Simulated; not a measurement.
**HfTe3: further runs on a relaxed guess**

The task, for HfTe3: compute bands, density of states and charges, tighten the relaxation and test it by its phonons.

Program: an electronic-structure code. Level of theory: DFT PBE, scalar-relativistic, plane waves, PAW. These are calculated values, not measurements.

## (1) The system as given

The structure is monoclinic, space group P2_1/m (No. 11). Conventional cell: a = 5.954 Å, b = 3.914 Å, c = 10.594 Å, α = 90.00°, β = 93.75°, γ = 90.00°. Hf (site symmetry m) is surrounded by 8 Te at 2.95 to 3.20 Å. Te (site symmetry m) is surrounded by 2 Te at 2.89 to 3.06 Å and 2 Hf at 2.95 Å. Te (site symmetry m) has 4 Hf at 2.96 to 3.20 Å in its first shell of neighbours.

As a file:

```cif
data_structure
_symmetry_space_group_name_H-M 'P2_1/m'
_symmetry_Int_Tables_number 11
_cell_length_a 5.9536
_cell_length_b 3.9145
_cell_length_c 10.5941
_cell_angle_alpha 90.000
_cell_angle_beta 93.754
_cell_angle_gamma 90.000
_cell_volume 246.37
loop_
_atom_site_label
_atom_site_type_symbol
_atom_site_symmetry_multiplicity
_atom_site_Wyckoff_symbol
_atom_site_fract_x
_atom_site_fract_y
_atom_site_fract_z
_atom_site_occupancy
Hf1 Hf 2 e 0.26899 0.75000 0.16101 1
Te1 Te 2 e 0.46966 0.75000 0.68131 1
Te2 Te 2 e 0.75604 0.75000 0.04948 1
Te3 Te 2 e 0.95485 0.75000 0.68059 1
```

At a tolerance of 0.05 Å it has space group P2_1/m (No. 11); it has 30.80 Å³/atom, an uncorrected energy of -0.62 eV/atom over the elements.

## (2) Bands, states and charges

Input file input.yaml:

```yaml
crystal:
  lattice:
    - [5.9535476193, 0.0, -0.0081074652]
    - [0.0, 3.9144663741, 0.0]
    - [-0.6791678372, 0.0, 10.5722867336]
  atoms:
    - { symbol: Hf, position: [0.26899292, 0.75, 0.1610137645] }
    - { symbol: Hf, position: [0.73100708, 0.25, 0.8389862355] }
    - { symbol: Te, position: [0.4696616712, 0.75, 0.6813139894] }
    - { symbol: Te, position: [0.5303383288, 0.25, 0.3186860106] }
    - { symbol: Te, position: [0.7560445516, 0.75, 0.0494769912] }
    - { symbol: Te, position: [0.2439554484, 0.25, 0.9505230088] }
    - { symbol: Te, position: [0.9548460333, 0.75, 0.6805887986] }
    - { symbol: Te, position: [0.0451539667, 0.25, 0.3194112014] }
basis:
  ecutwfc: 420
kpoints:
  mp_grid: { grid: [6, 10, 4] }
  band_path:
    path:
      - [0.0, 0.0, 0.0]
      - [0.0, 0.5, 0.0]
      - [0.0, 0.5, 0.5]
      - [0.0, 0.0, 0.5]
      - [0.0, 0.0, 0.0]
      - [-0.5, 0.0, 0.5]
      - [-0.5, 0.5, 0.5]
      - [0.0, 0.5, 0.0]
      - [-0.5, 0.5, 0.0]
      - [-0.5, 0.0, 0.0]
      - [0.0, 0.0, 0.0]
    npoints: 14
hamiltonian:
  xc: pbe
scf:
  occupations: { method: gaussian, width: 0.1 }
  n_extra_bands: 20
output:
  forces: true
  stress: true
  eigenvalues: true
  populations: true
  dos: { projected: true, de: 0.02, nscf_kmesh: { grid: [8, 12, 5] } }
  bader: true
  write_density: true
  write_potential: true
  elf: true
  volumetric_format: npy
```

Command:

```bash
dft run input.yaml --threads 1 --pin off --max-ram 2560MiB --backend cpu --events-out ev --progress --plain --runs-dir out
```

The log of the run:

```text
Warning: RAYON_NUM_THREADS=1 ignored (pool sized by the plan → 1); use --threads N
scf.n_extra_bands = 20 over 74 filled bands (N_el = 148.0): the run solves 94 bands
Engine: dft, x86_64-unknown-linux-gnu
Pseudopotentials: kind: paw
Pseudopotential: Hf, paw, valence charge 26, recommended cutoff 420 eV (normal), Hf.paw
Pseudopotential: Te, paw, valence charge 16, recommended cutoff 420 eV (normal), Te.paw
Functional definition: PBE
  parameter kappa = 0.804
  parameter beta = 0.06672455060314922
  exchange = pbe_x(kappa = kappa, mu = beta*pi^2/3)
  correlation = pbe_c(beta = beta)
Crystal: 8 atoms, lattice volume = 246.365 Å³
Basis set: ecut = 420 eV, 4805 PW (Γ), exchange–correlation on 80×54×144 points (8 copies of the dense FFT grid, shifted against one another)
Bands: 94, of which v1, the nominal top of the filled ones, is band 74 counted from 1 (73 counted from 0)
Symmetry: 4 space group operations
Space group: P21/m (ITA 11), of the structure as read, at distance tolerance 6.3e-5 Å
k-points: 84 of 240
Non-local potential: Hf, projectors of the file, l = 0: 3, l = 1: 2, l = 2: 2, l = 3: 3
Non-local potential: Te, projectors of the file, l = 0: 2, l = 1: 2, l = 2: 2, l = 3: 2
PAW form: soft (Blöchl's): semilocal exchange-correlation on the pseudo side does not see the compensation charge
PAW one-centre angular grid: Hf, 590 points (default); XC on 64 Gauss nodes
PAW one-centre angular grid: Te, 590 points (default); XC on 64 Gauss nodes
Initial density: superposition of atomic densities (neutral atoms: chi_scale 0, normalization atom), corrected by the library's trained network
Initial wavefunctions: pseudopotential atomic-orbital guess
Functional: x = pbe(κ = 0.804, μ = 0.2195149727645171), c = pbe(β = 0.06672455060314922)
SCF iter   1: F=—  HF=-73327.429901 eV  |F-HF|=—  |Δ(HF+E_count)|=         —  Δρ=2.68e-3  dr2=3.29e-2  ethr=1.77e-3  ⟨swp⟩=6.1  Hψ=29970  notcnv=0  defer=192
preconditioner: auto → LDOS  [metal: Δε(μ)=0.011 eV  Ē_g=11.850 eV  σ=0.100 eV  W_gap=0.06  n_scr=66 (ndim 8)  ℏωp=20.1 eV  f_vac=0.089  D(μ)=2.58/eV (n_scr^D=10)  β→1.0]
SCF iter   2: F=—  HF=-73327.437501 eV  |F-HF|=—  |Δ(HF+E_count)|=   7.60e-3  Δρ=1.34e-3  dr2=8.57e-3  ethr=2.22e-5  ⟨swp⟩=2.0  Hψ=15447  notcnv=0  defer=647
SCF iter   3: F=—  HF=-73327.436029 eV  |F-HF|=—  |Δ(HF+E_count)|=   1.47e-3  Δρ=7.08e-4  dr2=2.51e-3  ethr=5.79e-6  ⟨swp⟩=2.0  Hψ=12865  notcnv=0  defer=647
SCF iter   4: F=—  HF=-73327.435401 eV  |F-HF|=—  |Δ(HF+E_count)|=   6.29e-4  Δρ=1.80e-4  dr2=1.42e-4  ethr=1.70e-6  ⟨swp⟩=2.0  Hψ=12854  notcnv=0  defer=647
SCF iter   5: F=—  HF=-73327.435373 eV  |F-HF|=—  |Δ(HF+E_count)|=   2.77e-5  Δρ=4.97e-5  dr2=1.98e-5  ethr=9.57e-8  ⟨swp⟩=2.0  Hψ=12856  notcnv=0  defer=647
SCF iter   6: F=—  HF=-73327.435380 eV  |F-HF|=—  |Δ(HF+E_count)|=   6.66e-6  Δρ=1.22e-5  dr2=3.93e-7  ethr=1.34e-8  ⟨swp⟩=2.0  Hψ=9823  notcnv=0  defer=647
SCF iter   7: F=-73327.435380 eV  HF=-73327.435380 eV  |F-HF|=3.32e-9  |Δ(HF+E_count)|=   4.32e-7  Δρ=3.72e-6  dr2=3.64e-8  ethr=6.76e-11  ⟨swp⟩=15.9  Hψ=61551  notcnv=0
SCF 1 converged in 7 iterations: F = -73327.435380 eV  dr2 = 3.64e-8
NSCF: frozen V_eff on 141 k-points
NSCF: frozen V_eff on 147 k-points
SCF converged after 7 iterations
Free energy (F): -73327.435380 eV
Harris-Foulkes:  -73327.435380 eV  (|F-HF|=3.32e-9)
Internal energy: -73327.421815 eV  (E = F + TS)
E sigma→0 (E₀):  -73327.428598 eV
Entropy (-TS):   -0.013565 eV (-1.696 meV/atom)
Fermi energy:    10.407976 eV
--- Per-component energies (eV) ---
  E_band       = -1818.755172
  E_kinetic    = 1924.204101
  E_local      = -24143.589414  (includes V_loc(G=0)·N_el)
  E_nonlocal   = -4350.614437
  E_hartree    = 12666.523303
  E_xc         = -1344.104857
  E_vxc        = -1155.278728  (∫ρ·V_xc dr)
  E_paw        = -41826.404904  (= ΣΔE_a)
  E_vpaw       = 573.476506  (= ΣTr[D̂ρ^β])
  E_aug_tail   = -0.001094  (compensation charges beyond the density's cutoff)
  E_ewald      = -16253.434514
  E_smearing   = -0.013565  (= −TS)
  E_closure    = 0.000000  (closes the sum)
  Σ components = -73327.435380   (vs F -73327.435380, Δ=0.00e0)
--- Forces (eV/Å), atoms counted from 1 ---
  atom   1  Hf    -0.00191401    -0.00000000     0.00257516
  atom   2  Hf     0.00191401     0.00000000    -0.00257516
  atom   3  Te    -0.00092774     0.00000000     0.00194175
  atom   4  Te     0.00092774    -0.00000000    -0.00194175
  atom   5  Te     0.00152486     0.00000000     0.00147185
  atom   6  Te    -0.00152486    -0.00000000    -0.00147185
  atom   7  Te    -0.00094229    -0.00000000     0.00025238
  atom   8  Te     0.00094229     0.00000000    -0.00025238
  max |Σ_I F_I| component: 0.00e0 eV/Å
--- Stress (GPa, compression-positive) ---
        0.009251      -0.000000      -0.010491
       -0.000000      -0.012147       0.000000
       -0.010491       0.000000       0.007335
  P = ⅓ Tr σ = 0.0015 GPa (0.015 kbar)
--- Band table (eV; the first three rows and the last of 84) ---
  k-point 0: bands = ["-52.0068", "-52.0068", "-26.2225", "-26.2223", "-26.1259", "-26.1259", "-26.1113", "-26.1112", "-26.0878", "-26.0877", "-26.0841", "-26.0841", "-26.0628", "-26.0627", "-25.9482", "-25.9480", "-25.9432", "-25.9431", "-25.9412", "-25.9409", "-25.9368", "-25.9367", "-25.9253", "-25.9230", "-25.9223", "-25.9119", "-25.9090", "-25.9086", "-25.9018", "-25.9016", "-25.8965", "-25.8949", "-20.6623", "-20.6567", "-20.6179", "-20.6168", "-20.6083", "-20.6052", "-2.2287", "-2.0469", "-1.9984", "-1.9978", "-1.9959", "-1.9902", "-1.9881", "-1.9879", "-1.9829", "-1.9811", "-1.9806", "-1.9726", "-1.9721", "-1.9686", "-1.9681", "-1.7646", "-0.8677", "0.2709", "0.9572", "1.0789", "4.8823", "5.1265", "5.9080", "6.0445", "6.7509", "8.2903", "8.4843", "8.5400", "9.0001", "9.4474", "9.5353", "9.8315", "10.1916", "10.3148", "10.7768", "11.0545", "11.0876", "11.4428", "12.6357", "12.9392", "13.0197", "13.4821", "13.7276", "13.7931", "13.8117", "14.1955", "14.3854", "14.4669", "14.9325", "15.1528", "15.5200", "16.1944", "17.0231", "17.2691", "17.3091", "17.9467"]
  k-point 1: bands = ["-52.0068", "-52.0068", "-26.2225", "-26.2223", "-26.1259", "-26.1259", "-26.1113", "-26.1112", "-26.0878", "-26.0877", "-26.0841", "-26.0841", "-26.0628", "-26.0627", "-25.9484", "-25.9478", "-25.9432", "-25.9431", "-25.9412", "-25.9409", "-25.9368", "-25.9367", "-25.9253", "-25.9230", "-25.9223", "-25.9119", "-25.9090", "-25.9086", "-25.9018", "-25.9016", "-25.8965", "-25.8949", "-20.6623", "-20.6567", "-20.6179", "-20.6168", "-20.6083", "-20.6052", "-2.1960", "-2.0557", "-1.9984", "-1.9978", "-1.9933", "-1.9902", "-1.9881", "-1.9880", "-1.9829", "-1.9811", "-1.9806", "-1.9726", "-1.9721", "-1.9686", "-1.9681", "-1.8187", "-0.8313", "0.2695", "0.9589", "1.0769", "4.8513", "5.1112", "5.7312", "6.0522", "7.1858", "8.2556", "8.4617", "8.5454", "9.0327", "9.1693", "9.5389", "9.8961", "10.2076", "10.2969", "10.7076", "10.8357", "11.0201", "11.6303", "12.7387", "12.9599", "12.9857", "13.4569", "13.7337", "13.8415", "13.9399", "14.1448", "14.4912", "14.6273", "14.9307", "15.1610", "15.4702", "16.2863", "16.5595", "17.2434", "17.4244", "18.0293"]
  k-point 2: bands = ["-52.0068", "-52.0068", "-26.2225", "-26.2223", "-26.1259", "-26.1259", "-26.1113", "-26.1112", "-26.0878", "-26.0877", "-26.0841", "-26.0841", "-26.0628", "-26.0627", "-25.9485", "-25.9477", "-25.9432", "-25.9431", "-25.9412", "-25.9409", "-25.9369", "-25.9367", "-25.9253", "-25.9230", "-25.9223", "-25.9119", "-25.9090", "-25.9086", "-25.9018", "-25.9016", "-25.8965", "-25.8949", "-20.6623", "-20.6567", "-20.6179", "-20.6168", "-20.6083", "-20.6052", "-2.1441", "-2.0794", "-1.9984", "-1.9978", "-1.9902", "-1.9887", "-1.9881", "-1.9880", "-1.9829", "-1.9812", "-1.9806", "-1.9726", "-1.9721", "-1.9686", "-1.9681", "-1.8770", "-0.7972", "0.2680", "0.9607", "1.0749", "4.8270", "5.0706", "5.6528", "6.0589", "7.6348", "8.2245", "8.4431", "8.5483", "9.0319", "9.0643", "9.1514", "10.1352", "10.2372", "10.2654", "10.5930", "10.7409", "10.9855", "11.6968", "12.8451", "12.9366", "12.9702", "13.4363", "13.8179", "13.9160", "14.0288", "14.0680", "14.5968", "14.7083", "14.9316", "15.1649", "15.5806", "15.9550", "16.9568", "16.9906", "17.2181", "18.0606"]
  k-point 83: bands = ["-52.0058", "-52.0058", "-26.1726", "-26.1726", "-26.1295", "-26.1295", "-26.1142", "-26.1142", "-26.0985", "-26.0985", "-26.0984", "-26.0984", "-26.0810", "-26.0810", "-25.9482", "-25.9482", "-25.9438", "-25.9438", "-25.9384", "-25.9384", "-25.9339", "-25.9339", "-25.9236", "-25.9236", "-25.9157", "-25.9157", "-25.9105", "-25.9105", "-25.9012", "-25.9012", "-25.8938", "-25.8938", "-20.6757", "-20.6757", "-20.6467", "-20.6467", "-20.5995", "-20.5995", "-2.0087", "-2.0087", "-1.9989", "-1.9989", "-1.9875", "-1.9875", "-1.9830", "-1.9830", "-1.9809", "-1.9809", "-1.9757", "-1.9757", "-1.9727", "-1.9727", "-0.6685", "-0.6685", "0.0103", "0.0103", "0.0314", "0.0314", "5.3817", "5.3817", "6.7522", "6.7522", "6.9959", "6.9959", "8.1026", "8.1026", "8.4716", "8.4716", "8.7120", "8.7120", "9.0608", "9.0608", "9.5527", "9.5527", "10.2063", "10.2063", "12.6986", "12.6986", "13.1495", "13.1495", "13.4612", "13.4612", "14.0232", "14.0232", "14.9107", "14.9107", "15.2084", "15.2084", "15.6938", "15.6938", "17.0327", "17.0327", "17.4695", "17.4695"]
--- Löwdin populations: 8 sites ---
  site symbol       q [e]
     0     Hf     25.6696
     1     Hf     25.6696
     2     Te     16.0115
     3     Te     16.0115
     4     Te     16.0853
     5     Te     16.0853
     6     Te     16.0174
     7     Te     16.0174
  spilling = 0.002922 (of n_electrons = 148.000000)
--- Bader charges: 8 sites ---
  site symbol  charge [e]  shift [e]
     0     Hf      1.6296     0.0002
     1     Hf      1.6296     0.0002
     2     Te     -0.4352     0.0001
     3     Te     -0.4352     0.0001
     4     Te     -0.7552     0.0001
     5     Te     -0.7552     0.0001
     6     Te     -0.4391     0.0001
     7     Te     -0.4391     0.0001
  estimated error of the sums over rays = 5.5e-4 e
```

Wall time 4.1 min (1 thread of Intel Xeon 6975P-C (Granite Rapids), shared host); peak memory 2.2 GiB.

Per atom:

```
atom  Löwdin electrons  Bader charge (e)  Bader volume (Å³)
 Hf1             25.67             +1.63               15.7
 Hf2             25.67             +1.63               15.7
 Te3             16.01             -0.44               37.1
 Te4             16.01             -0.44               37.1
 Te5             16.09             -0.76               32.9
 Te6             16.09             -0.76               32.9
 Te7             16.02             -0.44               37.5
 Te8             16.02             -0.44               37.5
```

The Löwdin counts miss 0.43 of the 148 electrons, which the atomic orbitals do not span, so they are no charges.

From bands.tsv, the levels nearest the Fermi level at the path's corners, in eV from the Fermi level:

```
point  band 71  band 72  band 73  band 74  band 75  band 76  band 77  band 78
    Γ    -0.22    -0.09     0.37     0.65     0.68     1.03     2.23     2.53
    Z    -1.74    -1.74    -0.94    -0.94     2.00     2.00     2.69     2.69
    D    -1.82    -1.82    -0.95    -0.95     2.04     2.04     2.83     2.83
    B    -0.17    -0.14     0.18     0.33     0.58     1.29     2.44     2.53
    Γ    -0.22    -0.09     0.37     0.65     0.68     1.03     2.23     2.53
    A    -0.97    -0.97    -0.23    -0.21     0.03     0.03     1.15     1.19
    E    -1.35    -1.35    -0.85    -0.85    -0.20    -0.20     2.29     2.29
    Z    -1.74    -1.74    -0.94    -0.94     2.00     2.00     2.69     2.69
   C2    -1.35    -1.35    -0.95    -0.95    -0.21    -0.21     2.20     2.20
   Y2    -1.05    -1.05     0.11     0.12     0.23     0.23     1.12     1.17
    Γ    -0.22    -0.09     0.37     0.65     0.68     1.03     2.23     2.53
```

Counts of states by energy window (eV from the Fermi level), total and by projection:

```
from  to  total  Hf 6s  Hf 5d  Te 5p
  -8  -7   0.00   0.00   0.00   0.00
  -7  -6   0.00   0.00   0.00   0.00
  -6  -5   0.81   0.04   0.06   0.66
  -5  -4   4.93   0.47   0.45   3.71
  -4  -3   5.12   0.12   0.66   4.06
  -3  -2   7.26   0.10   1.25   5.59
  -2  -1   8.73   0.06   1.87   6.48
  -1   0   4.97   0.03   1.07   3.68
   0   1   1.90   0.02   0.45   1.30
   1   2   3.39   0.05   1.98   1.05
   2   3   8.37   0.32   5.09   2.11
   3   4   7.31   0.49   3.23   2.65
   4   5   6.37   0.70   1.99   2.32
   5   6   3.67   0.33   0.24   0.41
```

A further 116 or so states lie below the table's range.

Density in a lattice plane of the grid's cell (edges 5.95 and 10.59 Å, at 0.250 of the third edge), which holds Hf and Te.

Ten even steps from ' ' (0.01 e/Å³) to '@' (30.46 e/Å³):
```
    ..====                  
      ....          ....    
                  --@@**..  
                  ::++--    
                            
                            
                            
                            
                            
                            
                            
                            
::--..        ----          
--==..      ..==--          
                            
                            
                            
                            
                            
      ....                  
```
Columns run along the first of these edges and rows up along the second, over one cell in 14 and 20 even steps from the bottom left corner. Atoms in the plane (fractional): Hf at (0.73, 0.84), Te at (0.53, 0.32), Te at (0.24, 0.95), Te at (0.05, 0.32).

ELF in the same plane.

Ten even steps from ' ' (0.01) to '@' (0.83):
```
##**::    --##**..  ....  ::
%%%%++::::**%%++..++%%%%--..
==%%##**##%%**..--@@@@@@##..
..::--==--::..  ::%%@@@@++  
..          ......::--::....
..          ..::::..  ..::::
..          ......    ......
                            
                            
::----..    ..::--::        
@@@@%%++::--##@@@@%%==..::##
##******==********##**::++##
    --++++++--    ==**==**++
    ::======::    ==**++**==
====++++==++++====++++==**++
######==--++######++::..--**
::--::::::::----::        ..
  ..--****==::              
..==********==..  ....::..  
--**++::::++**--....::::....
```
Columns run along the first of these edges and rows up along the second, over one cell in 14 and 20 even steps from the bottom left corner. Atoms in the plane (fractional): Hf at (0.73, 0.84), Te at (0.53, 0.32), Te at (0.24, 0.95), Te at (0.05, 0.32).

Both are smooth fields of the valence electrons: close to the nuclei they are not physical.

The highest ELF values outside the cores: 0.81 beside Te, off the lines to its neighbours, 1.4 Å from Te; 0.78 on the Te–Hf line, 1.4 Å from Te; 0.52 on the Te–Te line, 1.2 Å from Te.

## (3) The same system, input altered

Input file input.yaml:

```yaml
crystal:
  lattice:
    - [5.9535476193, 0.0, -0.0081074652]
    - [0.0, 3.9144663741, 0.0]
    - [-0.6791678372, 0.0, 10.5722867336]
  atoms:
    - { symbol: Hf, position: [0.26899292, 0.75, 0.1610137645] }
    - { symbol: Hf, position: [0.73100708, 0.25, 0.8389862355] }
    - { symbol: Te, position: [0.4696616712, 0.75, 0.6813139894] }
    - { symbol: Te, position: [0.5303383288, 0.25, 0.3186860106] }
    - { symbol: Te, position: [0.7560445516, 0.75, 0.0494769912] }
    - { symbol: Te, position: [0.2439554484, 0.25, 0.9505230088] }
    - { symbol: Te, position: [0.9548460333, 0.75, 0.6805887986] }
    - { symbol: Te, position: [0.0451539667, 0.25, 0.3194112014] }
basis:
  ecutwfc: 420
kpoints:
  mp_grid: { grid: [1, 1, 1] }
hamiltonian:
  xc: pbe
scf:
  occupations: { method: gaussian, width: 0.1 }
  max_iter: 100
output:
  forces: true
  eigenvalues: true
  stress: true
```

Command:

```bash
dft run input.yaml --threads 1 --pin off --max-ram 2560MiB --backend cpu --events-out ev --progress --plain --runs-dir out
```

The log of the run, cut to the lines that bear on the results:

```text
Warning: RAYON_NUM_THREADS=1 ignored (pool sized by the plan → 1); use --threads N
[...]
Pseudopotentials: kind: paw
Pseudopotential: Hf, paw, valence charge 26, recommended cutoff 420 eV (normal), Hf.paw
Pseudopotential: Te, paw, valence charge 16, recommended cutoff 420 eV (normal), Te.paw
Functional definition: PBE
[...]
Crystal: 8 atoms, lattice volume = 246.365 Å³
[...]
  atom   4  Te    -0.46029694    -0.00000000    -0.54399266
  atom   5  Te    -0.05215263     0.00000000     0.34807454
  atom   6  Te     0.05215263    -0.00000000    -0.34807454
  atom   7  Te    -0.69313080     0.00000000     0.59413543
  atom   8  Te     0.69313080    -0.00000000    -0.59413543
[...]
--- Stress (GPa, compression-positive) ---
       -8.261140      -0.000000      -0.360221
       -0.000000      29.283962       0.000000
       -0.360221       0.000000       3.228042
  P = ⅓ Tr σ = 8.0836 GPa (80.836 kbar)
--- Band table (eV) ---
[...]
```

Run time: 1.7 s. Hardware: 1 thread of Intel Xeon 6975P-C (Granite Rapids), shared host; peak memory 0.43 GiB.

## (4) Can this result be trusted?

This run ends as converged. It gives a largest force of 2.1 eV/Å, far from the sound run.

The suspect setting: kpoints.mp_grid.grid is [1, 1, 1]. Band dispersion is ignored when only one k-point is used.

The way back: set kpoints.mp_grid.grid to [6, 10, 4].

| run | ending | energy change | pressure (GPa) | gap (eV) | force (eV/Å) | cycles | time |
| --- | --- | --- | --- | --- | --- | --- | --- |
| step 2 | converged | 0 | 0.0 | 0.00 | 0.00 | 7 | 4.1 min |
| altered | converged | +1.38 eV/atom | 8.1 | 0.11 | 2.08 | 13 | 1.7 s |

Changing the k-point mesh moves the energy by +1.38 eV/atom, and the pressure goes from 0.0 to 8.1 GPa, the mesh shows a spacing of 0.11 eV at the Fermi level, which on a coarse mesh need not be a gap and the largest force goes from 0.00 to 2.08 eV/Å. Sampling errors of the energy have no fixed sign. A gap read on a mesh depends on which points the mesh holds, and a coarse mesh shifts the density too.

(Continued in part 2 of 3.)
